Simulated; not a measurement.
# CH7NOSi + NH3: a complex and its separated parts, part 2 of 3

Gaussian basis.

## Step 9: PBE0-D4/def2-TZVPP

The inputs:

parta/in.yaml

```yaml
crystal:
  periodic: [false, false, false]
  atoms:
    - {symbol: Si, position_ang: [-0.697988, -0.584159, 0.177900]}
    - {symbol: H, position_ang: [0.153918, -1.768129, 0.421196]}
    - {symbol: H, position_ang: [-1.900260, -0.525153, 1.053529]}
    - {symbol: N, position_ang: [-1.312092, -0.628694, -1.412818]}
    - {symbol: O, position_ang: [0.296660, 0.673826, 0.544298]}
    - {symbol: C, position_ang: [-0.128899, 2.013496, 0.503952]}
    - {symbol: H, position_ang: [-0.739516, -0.807592, -2.220078]}
    - {symbol: H, position_ang: [-2.201186, -0.228517, -1.656736]}
    - {symbol: H, position_ang: [-0.373355, 2.326061, -0.517865]}
    - {symbol: H, position_ang: [0.680963, 2.645111, 0.874004]}
    - {symbol: H, position_ang: [-1.010440, 2.177493, 1.136733]}
basis:
  gaussian: {orbitals: def2-TZVPP}
hamiltonian: {xc: pbe0, dispersion: d4}
output: {orbitals: {seedname: orbitals}}
```

partb/in.yaml

```yaml
crystal:
  periodic: [false, false, false]
  atoms:
    - {symbol: N, position_ang: [1.538263, -1.241798, 0.271235]}
    - {symbol: H, position_ang: [2.170092, -0.450479, 0.278832]}
    - {symbol: H, position_ang: [1.770583, -1.799752, -0.541315]}
    - {symbol: H, position_ang: [1.753455, -1.801716, 1.087135]}
basis:
  gaussian: {orbitals: def2-TZVPP}
hamiltonian: {xc: pbe0, dispersion: d4}
output: {orbitals: {seedname: orbitals}}
```

One command serves all of them, each in its own folder.

On the command line:

```console
$ dft run in.yaml --threads 8 --pin off --events-out ev --progress --plain --max-ram 19148MiB
```

Output in parta, shortened:

```text
Functional definition: PBE0
  name "PBE0"
  cite "Adamo & Barone, J. Chem. Phys. 110, 6158 (1999) doi:10.1063/1.478522"
  cite "Perdew, Burke & Ernzerhof, Phys. Rev. Lett. 77, 3865 (1996) doi:10.1103/PhysRevLett.77.3865"
  parent pbe
[...]
1190 factors; their error is unknown
[...]
mean field -12561.07885750 eV, -461.6111338080 hartree, gradient 1.2e-5 eV, S^2 0.000000; 0 other end points of the search recorded, 0 dependent functions left out
reference -12561.07888974 eV, -461.6111349927 hartree; 21, 21 occupied and 212, 212 virtual orbitals, 1190 factors
Total energy: -12561.23663805 eV, -461.6169321364 hartree
```

partb printed, shortened:

```text
[... 5 set-up lines as earlier in the session ...]
[...]
332 factors; their error is unknown
[...]
mean field -1537.87183512 eV, -56.5157475336 hartree, gradient 1.1e-5 eV, S^2 0.000000; 0 other end points of the search recorded, 0 dependent functions left out
reference -1537.87185103 eV, -56.5157481184 hartree; 5, 5 occupied and 68, 68 virtual orbitals, 332 factors
Total energy: -1537.88096745 eV, -56.5160831408 hartree
```

Times: 1.1 s (parta), 0.15 s (partb) on 8 threads of Arm Neoverse V2, shared host.

## Step 10: B3LYP-D4/def2-TZVPP

Each input of step 9 (parta, partb) changes in the same lines:

```diff
-hamiltonian: {xc: pbe0, dispersion: d4}
-output: {orbitals: {seedname: orbitals}}
+hamiltonian: {xc: {name: B3LYP}, dispersion: d4}
```

Each run has its own folder and the same command.

On the command line:

```console
$ dft run in.yaml --threads 8 --pin off --events-out ev --progress --plain --max-ram 19148MiB
```

parta printed, shortened:

```text
Functional definition: B3LYP
  name "B3LYP"
  cite "Stephens, Devlin, Chabalowski & Frisch, J. Phys. Chem. 98, 11623 (1994) doi:10.1021/j100096a001"
[... 2 set-up lines as earlier in the session ...]
  cite "Vosko, Wilk & Nusair, Can. J. Phys. 58, 1200 (1980) doi:10.1139/p80-159"
[...]
1190 factors; their error is unknown
[...]
mean field -12570.62320466 eV, -461.9618820969 hartree, gradient 1.7e-5 eV, S^2 0.000000; 0 other end points of the search recorded, 0 dependent functions left out
reference -12570.62347770 eV, -461.9618921310 hartree; 21, 21 occupied and 212, 212 virtual orbitals, 1190 factors
Total energy: -12570.92420063 eV, -461.9729434948 hartree
```

Log of partb, shortened:

```text
[... 6 set-up lines as earlier in the session ...]
[...]
332 factors; their error is unknown
[...]
mean field -1539.85470135 eV, -56.5886165237 hartree, gradient 1.5e-5 eV, S^2 0.000000; 0 other end points of the search recorded, 0 dependent functions left out
reference -1539.85484096 eV, -56.5886216541 hartree; 5, 5 occupied and 68, 68 virtual orbitals, 332 factors
Total energy: -1539.87290308 eV, -56.5892854249 hartree
```

They took 1 s (parta), 0.15 s (partb) on 8 threads of Arm Neoverse V2, shared host.

## Step 11: r2SCAN0-D4/def2-TZVPP

Each input of step 10 (parta, partb) changes in the same lines:

```diff
-hamiltonian: {xc: {name: B3LYP}, dispersion: d4}
+hamiltonian: {xc: {name: r2SCAN0}, dispersion: d4}
```

Each run has its own folder and the same command.

On the command line:

```console
$ dft run in.yaml --threads 8 --pin off --events-out ev --progress --plain --max-ram 19148MiB
```

Output in parta, shortened:

```text
Functional definition: r2SCAN0
  name "r2SCAN0"
  cite "Bursch, Neugebauer, Ehlert & Grimme, J. Chem. Phys. 156, 134105 (2022) doi:10.1063/5.0086040"
[... 3 set-up lines as earlier in the session ...]
[...]
1190 factors; their error is unknown
[...]
mean field -12565.83257965 eV, -461.7858298751 hartree, gradient 5.8e-5 eV, S^2 0.000000; 0 other end points of the search recorded, 0 dependent functions left out
reference -12565.83258973 eV, -461.7858302454 hartree; 21, 21 occupied and 212, 212 virtual orbitals, 1190 factors
Total energy: -12565.88698695 eV, -461.7878293065 hartree
```

partb printed, shortened:

```text
[... 6 set-up lines as earlier in the session ...]
[...]
332 factors; their error is unknown
[...]
mean field -1538.56918160 eV, -56.5413745442 hartree, gradient 3.8e-5 eV, S^2 0.000000; 0 other end points of the search recorded, 0 dependent functions left out
reference -1538.56918669 eV, -56.5413747312 hartree; 5, 5 occupied and 68, 68 virtual orbitals, 332 factors
Total energy: -1538.57218823 eV, -56.5414850356 hartree
```

Wall times: 1.9 s (parta), 0.35 s (partb) on 8 threads of Arm Neoverse V2, shared host.

## Step 12: BHLYP-D4/def2-TZVPP

The same edit goes into each in.yaml of step 11 (parta, partb):

```diff
-hamiltonian: {xc: {name: r2SCAN0}, dispersion: d4}
+hamiltonian: {xc: {name: BHLYP}, dispersion: d4}
```

One command serves all of them, each in its own folder.

On the command line:

```console
$ dft run in.yaml --threads 8 --pin off --events-out ev --progress --plain --max-ram 19148MiB
```

parta printed, shortened:

```text
Functional definition: BHLYP
  name "BHLYP"
  cite "Becke, J. Chem. Phys. 98, 1372 (1993) doi:10.1063/1.464304"
[... 2 set-up lines as earlier in the session ...]
[...]
1290 factors; their error is unknown
[...]
mean field -12567.30730848 eV, -461.8400251599 hartree, gradient 1.5e-5 eV, S^2 0.000000; 0 other end points of the search recorded, 0 dependent functions left out
reference -12567.30749281 eV, -461.8400319338 hartree; 21, 21 occupied and 212, 212 virtual orbitals, 1290 factors
Total energy: -12567.52614802 eV, -461.8480673646 hartree
```

partb printed, shortened:

```text
[... 5 set-up lines as earlier in the session ...]
[...]
346 factors; their error is unknown
[...]
mean field -1538.73550841 eV, -56.5474869418 hartree, gradient 7.6e-5 eV, S^2 0.000000; 0 other end points of the search recorded, 0 dependent functions left out
reference -1538.73560505 eV, -56.5474904932 hartree; 5, 5 occupied and 68, 68 virtual orbitals, 346 factors
Total energy: -1538.74630595 eV, -56.5478837441 hartree
```

Wall times: 1.1 s (parta), 0.15 s (partb) on 8 threads of Arm Neoverse V2, shared host.

## Step 13: CAM-B3LYP-D4/def2-TZVPP

The same edit goes into each in.yaml of step 12 (parta, partb):

```diff
-hamiltonian: {xc: {name: BHLYP}, dispersion: d4}
+hamiltonian: {xc: {name: CAM-B3LYP}, dispersion: d4}
```

One command serves all of them, each in its own folder.

On the command line:

```console
$ dft run in.yaml --threads 8 --pin off --events-out ev --progress --plain --max-ram 19148MiB
```

parta printed, shortened:

```text
Functional definition: CAM-B3LYP
  name "CAM-B3LYP"
  cite "Yanai, Tew & Handy, Chem. Phys. Lett. 393, 51 (2004) doi:10.1016/j.cplett.2004.06.011"
  cite "Iikura, Tsuneda, Yanai & Hirao, J. Chem. Phys. 115, 3540 (2001) doi:10.1063/1.1383587"
[... 2 set-up lines as earlier in the session ...]
[...]
  # Exact exchange under (alpha + beta erf(omega r))/r, Becke's under what is left of 1/r.
[...]
1190 factors; their error is unknown
318 factors; integrals over basis functions are off by at most 1.2e-5 eV
[...]
mean field -12568.13700743 eV, -461.8705160339 hartree, gradient 1.9e-5 eV, S^2 0.000000; 0 other end points of the search recorded, 0 dependent functions left out
reference -12568.13714037 eV, -461.8705209193 hartree; 21, 21 occupied and 212, 212 virtual orbitals, 1190 factors
Total energy: -12568.29554930 eV, -461.8763423401 hartree
```

Output in partb, shortened:

```text
[... 6 set-up lines as earlier in the session ...]
[...]
  # Exact exchange under (alpha + beta erf(omega r))/r, Becke's under what is left of 1/r.
[...]
332 factors; their error is unknown
102 factors; integrals over basis functions are off by at most 1.4e-5 eV
[...]
mean field -1539.00929584 eV, -56.5575484441 hartree, gradient 6.3e-5 eV, S^2 0.000000; 0 other end points of the search recorded, 0 dependent functions left out
reference -1539.00936392 eV, -56.5575509461 hartree; 5, 5 occupied and 68, 68 virtual orbitals, 332 factors
Total energy: -1539.01808940 eV, -56.5578716016 hartree
```

Wall times: 1.2 s (parta), 0.2 s (partb) on 8 threads of Arm Neoverse V2, shared host.

## Step 14: wB97X-V/def2-TZVPP

The same edit goes into each in.yaml of step 13 (parta, partb):

```diff
-hamiltonian: {xc: {name: CAM-B3LYP}, dispersion: d4}
+hamiltonian: {xc: {name: wB97X-V}}
```

The same command starts each run, in its folder.

On the command line:

```console
$ dft run in.yaml --threads 8 --pin off --events-out ev --progress --plain --max-ram 19148MiB
```

parta printed, shortened:

```text
Functional definition: wB97X-V
  name "wB97X-V"
  cite "Mardirossian & Head-Gordon, Phys. Chem. Chem. Phys. 16, 9904 (2014) doi:10.1039/C3CP54374A"
[... 2 set-up lines as earlier in the session ...]
[...]
      + integral(e_c_pw_opposite_spin*poly(b97_u_opposite, cos0, cos1)) + vv10(b, c)
1190 factors; their error is unknown
295 factors; integrals over basis functions are off by at most 1.1e-5 eV
[...]
mean field -12567.08411800 eV, -461.8318230610 hartree, gradient 2.5e-5 eV, S^2 0.000000; 0 other end points of the search recorded, 0 dependent functions left out
reference -12567.08411590 eV, -461.8318229837 hartree; 21, 21 occupied and 212, 212 virtual orbitals, 1190 factors
Total energy: -12567.08411590 eV, -461.8318229837 hartree
```

partb printed, shortened:

```text
[... 5 set-up lines as earlier in the session ...]
[...]
      + integral(e_c_pw_opposite_spin*poly(b97_u_opposite, cos0, cos1)) + vv10(b, c)
332 factors; their error is unknown
93 factors; integrals over basis functions are off by at most 8.0e-6 eV
[...]
mean field -1539.14323838 eV, -56.5624707415 hartree, gradient 1.3e-5 eV, S^2 0.000000; 0 other end points of the search recorded, 0 dependent functions left out
reference -1539.14323727 eV, -56.5624707011 hartree; 5, 5 occupied and 68, 68 virtual orbitals, 332 factors
Total energy: -1539.14323727 eV, -56.5624707011 hartree
```

Times: 2.7 s (parta), 0.3 s (partb) on 8 threads of Arm Neoverse V2, shared host.

## Step 15: wB97M-V/def2-TZVPP

Each input of step 14 (parta, partb) changes in the same lines:

```diff
-hamiltonian: {xc: {name: wB97X-V}}
+hamiltonian: {xc: {name: wB97M-V}}
```

Each run has its own folder and the same command.

On the command line:

```console
$ dft run in.yaml --threads 8 --pin off --events-out ev --progress --plain --max-ram 19148MiB
```

Log of parta, shortened:

```text
Functional definition: wB97M-V
  name "wB97M-V"
  cite "Mardirossian & Head-Gordon, J. Chem. Phys. 144, 214110 (2016) doi:10.1063/1.4952647"
[... 2 set-up lines as earlier in the session ...]
  # Of w^i u^j: cxij and so on, Table III.
[...]
  gx(w, u) = 1 - cx + cx01*u + cx10*w
[...]
      + integral(e_c_pw_mod_opposite_spin*gos(b97_w_opposite, b97_u_opposite)) + vv10(b, c)
1190 factors; their error is unknown
295 factors; integrals over basis functions are off by at most 1.1e-5 eV
[...]
mean field -12567.20987189 eV, -461.8364444311 hartree, gradient 1.2e-5 eV, S^2 0.000000; 0 other end points of the search recorded, 0 dependent functions left out
reference -12567.20992294 eV, -461.8364463074 hartree; 21, 21 occupied and 212, 212 virtual orbitals, 1190 factors
Total energy: -12567.20992294 eV, -461.8364463074 hartree
```

Output in partb, shortened:

```text
[... 5 set-up lines as earlier in the session ...]
  # Of w^i u^j: cxij and so on, Table III.
[...]
  gx(w, u) = 1 - cx + cx01*u + cx10*w
[...]
      + integral(e_c_pw_mod_opposite_spin*gos(b97_w_opposite, b97_u_opposite)) + vv10(b, c)
332 factors; their error is unknown
93 factors; integrals over basis functions are off by at most 8.0e-6 eV
[...]
mean field -1538.84210145 eV, -56.5514041638 hartree, gradient 5.4e-5 eV, S^2 0.000000; 0 other end points of the search recorded, 0 dependent functions left out
reference -1538.84212833 eV, -56.5514051514 hartree; 5, 5 occupied and 68, 68 virtual orbitals, 332 factors
Total energy: -1538.84212833 eV, -56.5514051514 hartree
```

They took 3.1 s (parta), 0.35 s (partb) on 8 threads of Arm Neoverse V2, shared host.

## Step 16: B2PLYP/def2-TZVPP

Each input of step 15 (parta, partb) changes in the same lines:

```diff
-hamiltonian: {xc: {name: wB97M-V}}
+hamiltonian: {xc: {name: B2PLYP}}
```

One command serves all of them, each in its own folder.

On the command line:

```console
$ dft run in.yaml --threads 8 --pin off --events-out ev --progress --plain --max-ram 19148MiB
```

Output in parta, shortened:

```text
Functional definition: B2PLYP
  name "B2PLYP"
  cite "Grimme, J. Chem. Phys. 124, 034108 (2006) doi:10.1063/1.2148954"
[... 2 set-up lines as earlier in the session ...]
[...]
1356 factors; integrals over basis functions are off by at most 1.1e-3 eV
[...]
mean field -12556.29750510 eV, -461.4354223484 hartree, gradient 9.7e-6 eV, S^2 0.000000; 0 other end points of the search recorded, 0 dependent functions left out
8 core orbitals not correlated: weight in the atoms' cores, before any rotation towards them, 1.000 or more for the frozen orbitals, at most 0.000 for the correlated occupied ones
reference -12556.29767753 eV, -461.4354286849 hartree; 13, 13 occupied and 212, 212 virtual orbitals, 1356 factors
second order -24.72914661 eV of doubles, -0.00000000 eV of singles
Total energy: -12562.97454711 eV, -461.6807991164 hartree
```

Output in partb, shortened:

```text
[... 5 set-up lines as earlier in the session ...]
[...]
416 factors; integrals over basis functions are off by at most 9.4e-4 eV
[...]
mean field -1536.38002992 eV, -56.4609247039 hartree, gradient 8.3e-6 eV, S^2 0.000000; 0 other end points of the search recorded, 0 dependent functions left out
1 core orbitals not correlated: weight in the atoms' cores, before any rotation towards them, 1.000 or more for the frozen orbitals, at most 0.000 for the correlated occupied ones
reference -1536.38012014 eV, -56.4609280193 hartree; 4, 4 occupied and 68, 68 virtual orbitals, 416 factors
second order -7.62132786 eV of doubles, -0.00000000 eV of singles
Total energy: -1538.43787866 eV, -56.5365492502 hartree
```

Wall times: 1.9 s (parta), 0.2 s (partb) on 8 threads of Arm Neoverse V2, shared host.

## Step 17: PBE-QIDH/def2-TZVPP

Each input of step 16 (parta, partb) changes in the same lines:

```diff
-hamiltonian: {xc: {name: B2PLYP}}
+hamiltonian: {xc: {name: PBE-QIDH}}
```

One command serves all of them, each in its own folder.

On the command line:

```console
$ dft run in.yaml --threads 8 --pin off --events-out ev --progress --plain --max-ram 19148MiB
```

Output in parta, shortened:

```text
Functional definition: PBE-QIDH
  name "PBE-QIDH"
  cite "Brémond, Sancho-García, Pérez-Jiménez & Adamo, J. Chem. Phys. 141, 031101 (2014) doi:10.1063/1.4890314"
[... 1 set-up line as earlier in the session ...]
[...]
1356 factors; integrals over basis functions are off by at most 1.1e-3 eV
[...]
mean field -12550.59514252 eV, -461.2258643886 hartree, gradient 2.5e-6 eV, S^2 0.000000; 0 other end points of the search recorded, 0 dependent functions left out
8 core orbitals not correlated: weight in the atoms' cores, before any rotation towards them, 1.000 or more for the frozen orbitals, at most 0.000 for the correlated occupied ones
reference -12550.59515552 eV, -461.2258648663 hartree; 13, 13 occupied and 212, 212 virtual orbitals, 1356 factors
second order -23.01358150 eV of doubles, -0.00000000 eV of singles
Total energy: -12558.26634935 eV, -461.5077760400 hartree
```

Log of partb, shortened:

```text
[... 4 set-up lines as earlier in the session ...]
[...]
416 factors; integrals over basis functions are off by at most 9.4e-4 eV
[...]
mean field -1535.33256573 eV, -56.4224311049 hartree, gradient 2.1e-6 eV, S^2 0.000000; 0 other end points of the search recorded, 0 dependent functions left out
1 core orbitals not correlated: weight in the atoms' cores, before any rotation towards them, 1.000 or more for the frozen orbitals, at most 0.000 for the correlated occupied ones
reference -1535.33257250 eV, -56.4224313535 hartree; 4, 4 occupied and 68, 68 virtual orbitals, 416 factors
second order -7.10253512 eV of doubles, -0.00000000 eV of singles
Total energy: -1537.70008420 eV, -56.5094358040 hartree
```

They took 2 s (parta), 0.2 s (partb) on 8 threads of Arm Neoverse V2, shared host.

[end of part 2 of 3]
